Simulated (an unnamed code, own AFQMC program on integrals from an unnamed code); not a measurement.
# TiF₄ (singlet): AFQMC on the coupled-cluster ladder, def2-SVP, part 2 of 2

unnamed code, Gaussian basis, and an in-house AFQMC program on its integrals; all values are calculated; def2-SVP, frozen cores. The steps go on from the part before.

## 8. B3LYP (unrestricted)

in.yaml reads:

```yaml
crystal:
  periodic: [false, false, false]
  atoms:
    - {symbol: Ti, position_ang: [0.000000, 0.000000, 0.000000]}
    - {symbol: F, position_ang: [1.003202, 1.005717, 1.004361]}
    - {symbol: F, position_ang: [-1.006582, -1.002207, 1.004487]}
    - {symbol: F, position_ang: [-1.002269, 1.003134, -1.007869]}
    - {symbol: F, position_ang: [1.005649, -1.006644, -1.000979]}
basis:
  gaussian: {orbitals: def2-SVP}
magnetization: {spin_polarized: true, initial_magnetization: 0}
hamiltonian: {xc: {name: B3LYP}}
```

The run is started by

```bash
$ dft run in.yaml --threads 1 --pin off --events-out ev --progress --plain --max-ram 5632MiB --backend cpu
```

Standard output, shortened:

```text
Functional definition: B3LYP
  name "B3LYP"
  cite "Stephens, Devlin, Chabalowski & Frisch, J. Phys. Chem. 98, 11623 (1994) doi:10.1021/j100096a001"
  cite "Becke, Phys. Rev. A 38, 3098 (1988) doi:10.1103/PhysRevA.38.3098"
  cite "Lee, Yang & Parr, Phys. Rev. B 37, 785 (1988) doi:10.1103/PhysRevB.37.785"
  cite "Vosko, Wilk & Nusair, Can. J. Phys. 58, 1200 (1980) doi:10.1139/p80-159"
[...]
854 factors; integrals over basis functions are off by at most 8.9e-4 eV
[...]
mean field -33979.44757850 eV, -1248.7216664131 hartree, gradient 3.4e-6 eV, S^2 0.000000; 0 other end points of the search recorded, 0 dependent functions left out
reference -33979.44790862 eV, -1248.7216785447 hartree; 29, 29 occupied and 58, 58 virtual orbitals, 854 factors
Total energy: -33979.44790862 eV, -1248.7216785447 hartree
```

It took 4 s on 1 thread of AMD EPYC 7R13 (Zen 3), shared host; peak memory 0.74 GiB.

From the report: ⟨S²⟩ of the determinant 0.000 (pure singlet: 0.00).

## 9. wB97M-V (unrestricted)

Edit in.yaml of step 8 so:

```diff
@@ -11,2 +11,3 @@
 magnetization: {spin_polarized: true, initial_magnetization: 0}
-hamiltonian: {xc: {name: B3LYP}}
+hamiltonian: {xc: {name: wB97M-V}}
+output: {orbitals: {seedname: orbitals}}
```

Same command.

Standard output, shortened:

```text
Functional definition: wB97M-V
  name "wB97M-V"
  cite "Mardirossian & Head-Gordon, J. Chem. Phys. 144, 214110 (2016) doi:10.1063/1.4952647"
  cite "Becke, J. Chem. Phys. 107, 8554 (1997) doi:10.1063/1.475007"
  cite "Vydrov & Van Voorhis, J. Chem. Phys. 133, 244103 (2010) doi:10.1063/1.3521275"
  # Of w^i u^j: cxij and so on, Table III.
[...]
  gx(w, u) = 1 - cx + cx01*u + cx10*w
  gss(w, u) = css00 + css04*u^4 + css10*w + css20*w^2 + css43*w^4*u^3
  gos(w, u) = cos00 + cos10*w + (cos20 + cos21*u)*w^2 + (cos60 + cos61*u)*w^6
[...]
      + integral(e_c_pw_mod_opposite_spin*gos(b97_w_opposite, b97_u_opposite)) + vv10(b, c)
854 factors; integrals over basis functions are off by at most 8.9e-4 eV
154 factors; integrals over basis functions are off by at most 2.3e-4 eV
[...]
mean field -33974.53655973 eV, -1248.5411898019 hartree, gradient 7.8e-6 eV, S^2 0.000000; 0 other end points of the search recorded, 0 dependent functions left out
reference -33974.53666496 eV, -1248.5411936693 hartree; 29, 29 occupied and 58, 58 virtual orbitals, 854 factors
Total energy: -33974.53666496 eV, -1248.5411936693 hartree
```

Wall time 16 s (1 thread of AMD EPYC 7R13 (Zen 3), shared host); peak memory 1.3 GiB.

From the report: ⟨S²⟩ of the determinant 0.000 (pure singlet: 0.00).

## 10. B2PLYP (unrestricted)

Edit in.yaml of step 9 so:

```diff
@@ -11,3 +11,3 @@
 magnetization: {spin_polarized: true, initial_magnetization: 0}
-hamiltonian: {xc: {name: wB97M-V}}
-output: {orbitals: {seedname: orbitals}}
+hamiltonian: {xc: {name: B2PLYP}}
+correlation: {electrons: outside_noble_gas}
```

Launched as before.

Standard output, shortened:

```text
Functional definition: B2PLYP
  name "B2PLYP"
  cite "Grimme, J. Chem. Phys. 124, 034108 (2006) doi:10.1063/1.2148954"
  cite "Becke, Phys. Rev. A 38, 3098 (1988) doi:10.1103/PhysRevA.38.3098"
  cite "Lee, Yang & Parr, Phys. Rev. B 37, 785 (1988) doi:10.1103/PhysRevB.37.785"
[...]
854 factors; integrals over basis functions are off by at most 8.9e-4 eV
[...]
mean field -33955.87108493 eV, -1247.8552462552 hartree, gradient 7.1e-6 eV, S^2 0.000000; 0 other end points of the search recorded, 0 dependent functions left out
13 core orbitals not correlated: weight in the atoms' cores, before any rotation towards them, 0.980 or more for the frozen orbitals, at most 0.017 for the correlated occupied ones
reference -33955.87129372 eV, -1247.8552539279 hartree; 16, 16 occupied and 58, 58 virtual orbitals, 854 factors
second order -31.32484120 eV of doubles, -0.00000000 eV of singles
Total energy: -33964.32900084 eV, -1248.1660689319 hartree
```

Run time: 4.7 s. Hardware: 1 thread of AMD EPYC 7R13 (Zen 3), shared host; peak memory 1.6 GiB.

From the report: ⟨S²⟩ of the determinant 0.000 (pure singlet: 0.00).

## 11. Phaseless AFQMC, CISD trial on RHF

It reads the integrals that the CCSD(T) run on this determinant wrote.

The run is started by

```bash
$ afqmc ham --method phaseless --trial cisd --walkers 4000 --populations 20 --least-time 60 --time-step 0.005 --steps-per-block 50 --equilibration-blocks 40 --max-blocks 4000 --target-error 0.00034 --factor-cut 1e-05 --seed 1450 --release-times 0.24,0.48,0.8,1.2 --release-step 0.04 --release-every 5 --taylor-order 6
```

Standard output:

```text
orbitals 74  electrons 16 16  factors 617 of 854
reference energy -1245.97986474 Eh
CCSD correlation -0.88429359 Eh in 12 cycles, weight of the determinant in the CISD state 0.7981
energy of the start -1246.864169 Eh
 block  time / (1/Eh)  mean weight  energy / Eh
     1     0.250  0.9999  -1246.842194
     2     0.500  1.0004  -1246.864777
     3     0.750  0.9996  -1246.877730
     4     1.000  1.0005  -1246.884014
     5     1.250  1.0002  -1246.887880
     6     1.500  0.9995  -1246.890645
     7     1.750  1.0003  -1246.893606
     8     2.000  0.9996  -1246.892389
     9     2.250  1.0000  -1246.895295
    10     2.500  0.9993  -1246.895893
    13     3.250  1.0000  -1246.895047
    19     4.750  0.9997  -1246.898092
    25     6.250  0.9999  -1246.896744
    31     7.750  0.9999  -1246.898642
    37     9.250  1.0005  -1246.905478
    43    10.750  0.9997  -1246.896261
    49    12.250  1.0005  -1246.898908
    55    13.750  1.0000  -1246.897866
    61    15.250  1.0001  -1246.902289
    67    16.750  0.9997  -1246.898935
    73    18.250  1.0003  -1246.899990
    79    19.750  1.0007  -1246.899635
    85    21.250  1.0010  -1246.900313
    91    22.750  1.0009  -1246.897550
    97    24.250  1.0001  -1246.903118
   103    25.750  1.0004  -1246.903843
   109    27.250  0.9996  -1246.898407
   115    28.750  1.0003  -1246.900958
   121    30.250  1.0008  -1246.899787
   127    31.750  0.9996  -1246.900784
   133    33.250  0.9997  -1246.901188
   139    34.750  1.0000  -1246.899107
   145    36.250  1.0008  -1246.900681
   151    37.750  1.0000  -1246.897878
   157    39.250  1.0001  -1246.899086
   163    40.750  1.0003  -1246.896312
   169    42.250  1.0002  -1246.896957
   175    43.750  1.0001  -1246.897120
   181    45.250  1.0000  -1246.902585
   187    46.750  1.0005  -1246.905652
   193    48.250  0.9991  -1246.894075
   199    49.750  1.0002  -1246.898713
   205    51.250  0.9993  -1246.899005
   211    52.750  1.0005  -1246.894972
   217    54.250  1.0004  -1246.893844
   223    55.750  0.9996  -1246.903010
   229    57.250  0.9997  -1246.895067
   235    58.750  0.9998  -1246.898082
   241    60.250  0.9996  -1246.898476
   247    61.750  1.0005  -1246.900209
   253    63.250  0.9999  -1246.902879
   259    64.750  0.9996  -1246.894805
error from the spread of 20 populations
released: time / (1/Eh)  energy / Eh  error  mean overlap
  0.24  -1246.898738  0.000439  0.9963
  0.48  -1246.897861  0.000541  0.9945
  0.80  -1246.899123  0.000769  0.9859
  1.20  -1246.899512  0.001834  0.9719
energy -1246.899146 +/- 0.000342 Eh
```

Energy -33929.8543 ± 0.0093 eV. Caveats: constraint bias not in the error.

## 12. Phaseless AFQMC, single-determinant trial on RHF

It reads the integrals that the CCSD(T) run on this determinant wrote.

The run is started by

```bash
$ afqmc ham --method phaseless --trial hf --walkers 4000 --populations 20 --least-time 40 --time-step 0.005 --steps-per-block 20 --equilibration-blocks 160 --max-blocks 4000 --target-error 0.0017000000000000001 --factor-cut 1e-05 --seed 5441 --taylor-order 6
```

Standard output:

```text
orbitals 74  electrons 16 16  factors 617 of 854
reference energy -1245.97986474 Eh
CCSD correlation -0.88429359 Eh in 12 cycles, weight of the determinant in the CISD state 0.7981
energy of the start -1245.979864 Eh
 block  time / (1/Eh)  mean weight  energy / Eh
     1     0.100  1.0069  -1246.320824
     2     0.200  1.0083  -1246.520031
     3     0.300  1.0081  -1246.636845
     4     0.400  1.0076  -1246.714588
     5     0.500  1.0056  -1246.762543
     6     0.600  1.0037  -1246.777185
     7     0.700  1.0019  -1246.805018
     8     0.800  1.0023  -1246.839943
     9     0.900  1.0010  -1246.859081
    10     1.000  1.0019  -1246.855840
    19     1.900  1.0005  -1246.887665
    37     3.700  0.9998  -1246.900437
    55     5.500  1.0004  -1246.914573
    73     7.300  0.9996  -1246.933828
    91     9.100  1.0002  -1246.921491
   109    10.900  1.0007  -1246.941924
   127    12.700  1.0011  -1246.929090
   145    14.500  1.0002  -1246.916983
   163    16.300  1.0012  -1246.936055
   181    18.100  0.9999  -1246.912109
   199    19.900  1.0000  -1246.945477
   217    21.700  0.9997  -1246.934134
   235    23.500  1.0004  -1246.928938
   253    25.300  0.9997  -1246.931449
   271    27.100  0.9991  -1246.932099
   289    28.900  0.9995  -1246.940392
   307    30.700  1.0002  -1246.928285
   325    32.500  1.0002  -1246.936564
   343    34.300  1.0006  -1246.943970
   361    36.100  1.0005  -1246.939065
   379    37.900  0.9998  -1246.931173
   397    39.700  1.0000  -1246.938302
   415    41.500  0.9996  -1246.927001
   433    43.300  0.9996  -1246.922853
   451    45.100  0.9998  -1246.936108
   469    46.900  1.0004  -1246.926550
   487    48.700  1.0005  -1246.933763
   505    50.500  0.9992  -1246.926048
   523    52.300  1.0005  -1246.919557
   541    54.100  1.0011  -1246.928155
   559    55.900  0.9997  -1246.931511
   577    57.700  1.0002  -1246.945694
   595    59.500  1.0000  -1246.939473
   613    61.300  0.9997  -1246.914297
   631    63.100  0.9992  -1246.935205
   649    64.900  0.9994  -1246.958230
   667    66.700  0.9989  -1246.920102
   685    68.500  0.9997  -1246.919160
   703    70.300  1.0006  -1246.934779
   721    72.100  1.0000  -1246.942948
error from the spread of 20 populations
energy -1246.932375 +/- 0.001704 Eh
```

Hardware: 1 × NVIDIA H100 80GB HBM3 with 2 threads of AMD EPYC 7R13 (Zen 3), shared host.

Energy -33930.7585 ± 0.0464 eV. Caveats: constraint bias not in the error.

## 13. UHF

Edit in.yaml of step 10 so:

```diff
@@ -11,3 +11,3 @@
 magnetization: {spin_polarized: true, initial_magnetization: 0}
-hamiltonian: {xc: {name: B2PLYP}}
-correlation: {electrons: outside_noble_gas}
+hamiltonian: {xc: hf}
+output: {orbitals: {seedname: orbitals}}
```

The run is started by

```bash
$ dft run in.yaml --threads 1 --pin off --events-out ev --progress --plain --max-ram 16896MiB --backend cuda --devices 0, --max-vram 18GiB
```

Standard output:

```text
Functional definition: HF
  name "HF"
  cite "Fock, Z. Phys. 61, 126 (1930) doi:10.1007/BF01340294"
  parent pbe
  exchange = exact_x
  correlation = 0
854 factors; integrals over basis functions are off by at most 8.9e-4 eV
mean field evaluation 1: about -33896.1426 eV, gradient 4.7e1 eV
mean field evaluation 2: about -33896.2236 eV, gradient 4.7e1 eV
mean field evaluation 4: about -33904.7833 eV, gradient 2.1e0 eV
mean field evaluation 8: about -33904.8387 eV, gradient 2.1e-1 eV
mean field -33904.83935403 eV, -1245.9798647350 hartree, gradient 7.6e-5 eV, S^2 0.000000; 0 other end points of the search recorded, 0 dependent functions left out
reference -33904.83935403 eV, -1245.9798647350 hartree; 29, 29 occupied and 58, 58 virtual orbitals, 854 factors
Total energy: -33904.83935403 eV, -1245.9798647350 hartree
```

Run time: 1.1 s. Hardware: 1 × NVIDIA H100 80GB HBM3 with 1 thread of AMD EPYC 7R13 (Zen 3), shared host; peak host memory 1.7 GiB.

From the report: ⟨S²⟩ of the determinant 0.000 (pure singlet: 0.00).

## 14. All levels side by side

On the RHF determinant, counted from CCSD(T) (a yardstick, not exact):

| level | energy (eV) | from CCSD(T) (kcal/mol) | statistical error (kcal/mol) |
| --- | --- | --- | --- |
| HF | -33904.8394 | +573.92 |  |
| MP2 | -33929.4133 | +7.23 |  |
| CCSD | -33928.9022 | +19.01 |  |
| CCSD(T) | -33929.7267 | 0.00 |  |
| Phaseless AFQMC, CISD trial, step 0.005, 4000 walkers | -33929.8543 | -2.94 | 0.21 |
| Phaseless AFQMC, single-determinant trial, step 0.005, 4000 walkers | -33930.7585 | -23.79 | 1.07 |

The functionals' totals stand on their own zeros and serve differences with other points: PBE -33963.577 eV; r2SCAN -33974.425 eV; PBE0 -33963.156 eV; B3LYP -33979.448 eV; wB97M-V -33974.537 eV; B2PLYP -33964.329 eV.

## 15. What came out

What follows sums up all 2 parts.

| quantity | value |
| --- | --- |
| Phaseless AFQMC, CISD trial on RHF from CCSD(T) | -2.94 ± 0.21 kcal/mol |
| Phaseless AFQMC, single-determinant trial on RHF from CCSD(T) | -23.79 ± 1.07 kcal/mol |

In words: On RHF the phaseless walk with the CISD trial lies -2.94 kcal/mol from CCSD(T), 14 times its error bar. A single-determinant trial moves the result by -20.85 kcal/mol. Error bars are statistical and leave out the constraint, the time step and what remains of the start.
